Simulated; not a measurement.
# YSe: trial inputs

The task: vary one input for YSe at random, run each variation, and where one fails, undo its changes one group at a time.

Program: an electronic-structure code. Level of theory: DFT PBE, scalar-relativistic, plane waves, PAW for the reference; the trials change it, as their inputs show. These are calculated values, not measurements.

15 further runs of the same task are left out: 3 for a known fault of the program, 4 that didn't finish, 8 set aside as unsound or not needed.

**1. The starting structure**

The structure is cubic, space group Fm-3m (No. 225). Conventional cell: a = 5.750 Å, b = 5.750 Å, c = 5.750 Å, α = 90.00°, β = 90.00°, γ = 90.00°. Y (site symmetry m-3m) is surrounded by 6 Se at 2.88 Å. Se (site symmetry m-3m) is surrounded by 6 Y at 2.88 Å.

Structure file:

```cif
data_structure
_symmetry_space_group_name_H-M 'Fm-3m'
_symmetry_Int_Tables_number 225
_cell_length_a 5.7500
_cell_length_b 5.7500
_cell_length_c 5.7500
_cell_angle_alpha 90.000
_cell_angle_beta 90.000
_cell_angle_gamma 90.000
_cell_volume 190.11
loop_
_atom_site_label
_atom_site_type_symbol
_atom_site_symmetry_multiplicity
_atom_site_Wyckoff_symbol
_atom_site_fract_x
_atom_site_fract_y
_atom_site_fract_z
_atom_site_occupancy
Y1 Y 4 a 0.00000 0.00000 0.00000 1
Se1 Se 4 b 0.50000 0.00000 0.00000 1
```

Source of the structure: the Crystallography Open Database. It is taken as it stands there.

**2. The reference run**

Input file input.yaml:

```yaml
crystal:
  lattice:
    - [0.0, 2.875, 2.875]
    - [2.875, 0.0, 2.875]
    - [2.875, 2.875, 0.0]
  atoms:
    - { symbol: "Y", position: [0.0, 0.0, 0.0] }
    - { symbol: Se, position: [0.5, 0.5, 0.5] }
basis:
  ecutwfc: 420
kpoints:
  mp_grid: { grid: [4, 4, 4] }
hamiltonian:
  xc: pbe
scf:
  occupations: { method: gaussian, width: 0.1 }
output:
  forces: true
  stress: true
  eigenvalues: true
```

Started as:

```bash
$ dft run input.yaml --threads 1 --pin off --max-ram 1331MiB --backend cpu --events-out ev --progress --plain --runs-dir out
```

Output (excerpt; [...] marks lines left out):

```text
Warning: RAYON_NUM_THREADS=1 ignored (pool sized by the plan → 1); use --threads N
[...]
Pseudopotentials: kind: paw
Pseudopotential: Y, paw, valence charge 11, recommended cutoff 420 eV (normal), Y.paw
Pseudopotential: Se, paw, valence charge 16, recommended cutoff 420 eV (normal), Se.paw
Functional definition: PBE
[...]
Crystal: 2 atoms, lattice volume = 47.527 Å³
Basis set: ecut = 420 eV, 941 PW (Γ), exchange–correlation on 60×60×60 points (8 copies of the dense FFT grid, shifted against one another)
Bands: 18, of which v1, the nominal top of the filled ones, is band 14 counted from 1 (13 counted from 0)
Symmetry: 48 space group operations
Space group: Fm-3m (ITA 225), of the structure as read, at distance tolerance 3.6e-5 Å
k-points: 8 of 64
[...]
SCF iter   1: F=—  HF=-9321.319587 eV  |F-HF|=—  |Δ(HF+E_count)|=         —  Δρ=9.24e-4  dr2=5.41e-4  ethr=1.77e-3  ⟨swp⟩=5.8  Hψ=654  notcnv=0
[...]
SCF iter   6: F=-9321.318772 eV  HF=-9321.318772 eV  |F-HF|=1.44e-10  |Δ(HF+E_count)|=   1.92e-8  Δρ=5.83e-7  dr2=9.02e-11  ethr=7.45e-11  ⟨swp⟩=3.0  Hψ=468  notcnv=0
[...]
SCF converged after 6 iterations
Free energy (F): -9321.318772 eV
[...]
E sigma→0 (E₀):  -9321.314902 eV
Entropy (-TS):   -0.007739 eV (-3.869 meV/atom)
Fermi energy:    12.450784 eV
[...]
--- Forces (eV/Å), atoms counted from 1 ---
  atom   1  Y     -0.00000000     0.00000000     0.00000000
  atom   2  Se     0.00000000    -0.00000000    -0.00000000
[...]
--- Stress (GPa, compression-positive) ---
        0.884497      -0.000000      -0.000000
       -0.000000       0.884497       0.000000
        0.000000       0.000000       0.884497
  P = ⅓ Tr σ = 0.8845 GPa (8.845 kbar)
--- Band table (eV; the first three rows and the last of 8) ---
  k-point 0: bands = ["-36.2977", "-36.2977", "-36.2867", "-36.2867", "-36.2867", "-30.9788", "-10.9447", "-10.9447", "-10.9447", "-2.4175", "9.6937", "9.6937", "9.6937", "12.5269", "12.5269", "12.5269", "13.2850", "13.2850"]
[...]
```

It took 1.6 s on 1 thread of an x86-64 CPU, shared host; peak memory 0.31 GiB.

Result: -4660.6575 eV/atom at zero smearing, pressure 0.88 GPa and no gap on the mesh.

The inputs are trials, many of them unsound on purpose. Their numbers show the effect of the settings and aren't properties of the material. Energies are extrapolated to zero smearing. Many trials also carry a cap on SCF cycles, which stays when other changes are undone.

**3. Trial 1**

Changes to input.yaml since step 2:

```diff
@@ -15,3 +15,5 @@
 scf:
-  occupations: { method: gaussian, width: 0.1 }
+  occupations: { method: fermi_dirac, width: 0.039 }
+  max_iter: 30
+  convergence: { dr2_threshold: "1e-6 eV" }
 output:
```

Started as:

```bash
$ dft run input.yaml --threads 1 --pin off --max-ram 1331MiB --backend cpu --events-out ev --progress --plain --runs-dir out
```

Output (excerpt; [...] marks lines left out):

```text
Warning: scf.convergence.dr2_threshold = 1e-6 eV is looser than this run's default, which is 1e-7 eV or tighter. The error in the forces grows as the threshold's square root, so leave the key out unless less accurate forces are enough
Warning: output.stress: scf.convergence.dr2_threshold = 1e-6 eV is looser than the 2e-10 eV advised for a printed stress (1e-10 eV for each atom of the cell: 2). What an SCF threshold leaves in a stress goes as its square root, and in the free energy as the threshold itself, and one [...]
Warning: RAYON_NUM_THREADS=1 ignored (pool sized by the plan → 1); use --threads N
[...]
Pseudopotentials: kind: paw
Pseudopotential: Y, paw, valence charge 11, recommended cutoff 420 eV (normal), Y.paw
Pseudopotential: Se, paw, valence charge 16, recommended cutoff 420 eV (normal), Se.paw
Functional definition: PBE
[...]
Crystal: 2 atoms, lattice volume = 47.527 Å³
Basis set: ecut = 420 eV, 941 PW (Γ), exchange–correlation on 60×60×60 points (8 copies of the dense FFT grid, shifted against one another)
Bands: 18, of which v1, the nominal top of the filled ones, is band 14 counted from 1 (13 counted from 0)
Symmetry: 48 space group operations
Space group: Fm-3m (ITA 225), of the structure as read, at distance tolerance 3.6e-5 Å
k-points: 8 of 64
[...]
SCF iter   1: F=—  HF=-9321.319923 eV  |F-HF|=—  |Δ(HF+E_count)|=         —  Δρ=9.36e-4  dr2=5.58e-4  ethr=1.77e-3  ⟨swp⟩=5.9  Hψ=668  notcnv=0
[...]
SCF iter   6: F=-9321.319107 eV  HF=-9321.319107 eV  |F-HF|=1.35e-10  |Δ(HF+E_count)|=   1.89e-8  Δρ=5.77e-7  dr2=8.74e-11  ethr=7.64e-11  ⟨swp⟩=2.6  Hψ=412  notcnv=0
[...]
SCF converged after 6 iterations
Free energy (F): -9321.319107 eV
[...]
E sigma→0 (E₀):  -9321.315234 eV
Entropy (-TS):   -0.007745 eV (-3.872 meV/atom)
Fermi energy:    12.449767 eV
[...]
--- Forces (eV/Å), atoms counted from 1 ---
  atom   1  Y     -0.00000000     0.00000000     0.00000000
  atom   2  Se     0.00000000    -0.00000000    -0.00000000
[...]
--- Stress (GPa, compression-positive) ---
        0.885274      -0.000000       0.000000
        0.000000       0.885274      -0.000000
       -0.000000       0.000000       0.885274
  P = ⅓ Tr σ = 0.8853 GPa (8.853 kbar)
--- Band table (eV; the first three rows and the last of 8) ---
  k-point 0: bands = ["-36.2974", "-36.2974", "-36.2863", "-36.2863", "-36.2863", "-30.9795", "-10.9453", "-10.9453", "-10.9453", "-2.4174", "9.6938", "9.6938", "9.6938", "12.5267", "12.5267", "12.5267", "13.2848", "13.2848"]
[...]
```

It took 1.7 s on 1 thread of an x86-64 CPU, shared host; peak memory 0.31 GiB.

The run converges in 6 SCF iterations on 8 irreducible k-points: energy 0.17 meV per atom below the reference, pressure 0.89 GPa, no gap on the mesh. It warns that the SCF threshold is loose for the forces; that the typed SCF threshold is loose for the stress.

**4. Trial 2**

Input file input.yaml:

```yaml
crystal:
  lattice:
    - [0.0, 2.875, 2.875]
    - [2.875, 0.0, 2.875]
    - [2.875, 2.875, 0.0]
  atoms:
    - { symbol: "Y", position: [0.282, 0.148, 0.891] }
    - { symbol: Se, position: [0.782, 0.648, 1.391] }
basis:
  ecutwfc: 420
kpoints:
  mp_grid: { grid: [4, 4, 4] }
hamiltonian:
  xc: pbe
scf:
  occupations: { method: fermi_dirac, width: 0.001 }
output:
  forces: true
  stress: true
  eigenvalues: true
magnetization:
  spin_polarized: true
  initial_magnetization: 3.0
  spin_locking: { lock_magnetization: hard }
```

Started as:

```bash
$ dft run input.yaml --threads 1 --pin off --max-ram 1331MiB --backend cpu --events-out ev --progress --plain --runs-dir out
```

Output (excerpt; [...] marks lines left out):

```text
Warning: where an SCF of this run starts from atoms to list the orders of its open shells, Y (site 0, from 0) starts with 1.00 μB on its 4d shell, in the place of the 1.50 μB that the deck gives it: its open shells can hold no more by Hund's first rule. To start from spheres of the given [...]
Warning: output.stress: scf.convergence.dr2_threshold = 1e-7 eV (the SCF's general default) is looser than the 2e-10 eV advised for a printed stress (1e-10 eV for each atom of the cell: 2). What an SCF threshold leaves in a stress goes as its square root, and in the free energy as the [...]
Warning: RAYON_NUM_THREADS=1 ignored (pool sized by the plan → 1); use --threads N
[...]
Pseudopotentials: kind: paw
Pseudopotential: Y, paw, valence charge 11, recommended cutoff 420 eV (normal), Y.paw
Pseudopotential: Se, paw, valence charge 16, recommended cutoff 420 eV (normal), Se.paw
Functional definition: PBE
[...]
Crystal: 2 atoms, lattice volume = 47.527 Å³
Basis set: ecut = 420 eV, 941 PW (Γ), exchange–correlation on 60×60×60 points (8 copies of the dense FFT grid, shifted against one another)
[...]
SCF converged after 8 iterations
Stability checked in part: among states of this total moment the steps that led to this state did not find it unstable. No probe was made; neither looks for a lower state of another moment (fixed_total_moment; see scf.lower_state_search)
Magnetization: 3.0000 μB (15.0000 up, 12.0000 down)
Absolute magnetization: 3.0013 μB (∫|ρ↑−ρ↓|, with the PAW one-centre terms)
Spin contamination: 0.0014 ħ² per cell (⟨S²⟩ above its minimum at these occupations)
Per-site moments (μB) at R_I (Å): [(0.7934244562893481, 1.1859374999999999), (0.8411571183363604, 1.1859374999999999)]
Free energy (F): -9315.775658 eV
[...]
E sigma→0 (E₀):  -9315.775590 eV
Entropy (-TS):   -0.000135 eV (-0.068 meV/atom)
Fermi energy:    11.280257 (↑ 14.330372, ↓ 8.230142) eV
[...]
--- Forces (eV/Å), atoms counted from 1 ---
  atom   1  Y     -0.00000000     0.00000000    -0.00000000
  atom   2  Se    -0.00000000     0.00000000     0.00000000
[...]
--- Stress (GPa, compression-positive) ---
       12.231996       0.000000      -0.000000
        0.000000      12.231996       0.000000
       -0.000000      -0.000000      12.231996
  P = ⅓ Tr σ = 12.2320 GPa (122.320 kbar)
--- Band table (eV; the first three rows and the last of 16) ---
[... band rows left out ...]
[...]
```

Wall time 3.9 s (1 thread of an x86-64 CPU, shared host); peak memory 0.34 GiB.

The run converges in 8 SCF iterations on 8 irreducible k-points: energy 2.77 eV per atom above the reference, pressure 12.23 GPa, no gap on the mesh, cell moment 3.00 μB.

**5. Trial 3**

Changes to input.yaml since step 2:

```diff
@@ -10,2 +10,3 @@
   ecutwfc: 420
+  ecutrho_ratio: 2
 kpoints:
@@ -14,4 +15,7 @@
   xc: pbe
+  hubbard: { sites: [{ species: "Y", l: d, u_eff: 0.64 }] }
+  dispersion: d3bj
 scf:
   occupations: { method: gaussian, width: 0.1 }
+  max_iter: 79
 output:
```

Started as:

```bash
$ dft run input.yaml --threads 1 --pin off --max-ram 1331MiB --backend cpu --events-out ev --progress --plain --runs-dir out
```

Output (excerpt; [...] marks lines left out):

```text
Warning: basis.ecutrho_ratio = 2 (ecutrho = 840 eV) is below the records' recommended 1680 eV
settings of this run that can trade accuracy for cost: basis.ecutrho_ratio < 4. Do not mix this run's numbers with those of runs without the same settings; the input reference describes each key
Warning: RAYON_NUM_THREADS=1 ignored (pool sized by the plan → 1); use --threads N
Y: projections on atomic orbitals take those of the free atom [Ar 3d10] 4s2 4p6 4d1 5s2, of charge +0.00 (hamiltonian.pseudopotentials.projection_atoms); the dataset's partial waves leave at most 3.7e-6 of an orbital's norm unspanned inside its sphere
Se: projections on atomic orbitals take those of the free atom [Ar] 3d10 4s2 4p4, of charge +0.00 (hamiltonian.pseudopotentials.projection_atoms); the dataset's partial waves leave at most 2.3e-6 of an orbital's norm unspanned inside its sphere
[...]
Pseudopotentials: kind: paw
[...]
SCF converged after 8 iterations
Free energy (F): -9321.594793 eV
[...]
E sigma→0 (E₀):  -9321.591253 eV
Entropy (-TS):   -0.007080 eV (-3.540 meV/atom)
Fermi energy:    12.584630 eV
[...]
--- Forces (eV/Å), atoms counted from 1 ---
  atom   1  Y      0.00000000    -0.00000000     0.00000000
  atom   2  Se     0.00000000     0.00000000    -0.00000000
[...]
--- Stress (GPa, compression-positive) ---
       -1.236557      -0.000000      -0.000000
        0.000000      -1.236557       0.000000
        0.000000       0.000000      -1.236557
  P = ⅓ Tr σ = -1.2366 GPa (-12.366 kbar)
--- Band table (eV; the first three rows and the last of 8) ---
  k-point 0: bands = ["-36.2161", "-36.2161", "-36.2050", "-36.2050", "-36.2050", "-31.0374", "-10.9981", "-10.9981", "-10.9981", "-2.3768", "9.7301", "9.7301", "9.7301", "12.6734", "12.6734", "12.6734", "13.4210", "13.4428"]
[...]
Occupation matrices written to <dir>
settings of this run that can trade accuracy for cost: basis.ecutrho_ratio < 4. Do not mix this run's numbers with those of runs without the same settings; the input reference describes each key
```

Run time: 3.2 s. Hardware: 1 thread of an x86-64 CPU, shared host; peak memory 0.31 GiB.

The run converges in 8 SCF iterations on 8 irreducible k-points: pressure -1.24 GPa, no gap on the mesh. It warns that the density cutoff lies under the recommended one; that the count of filled bands differs between k-points. Under a U the state reached may not be the lowest.

[end of part 1 of 2]
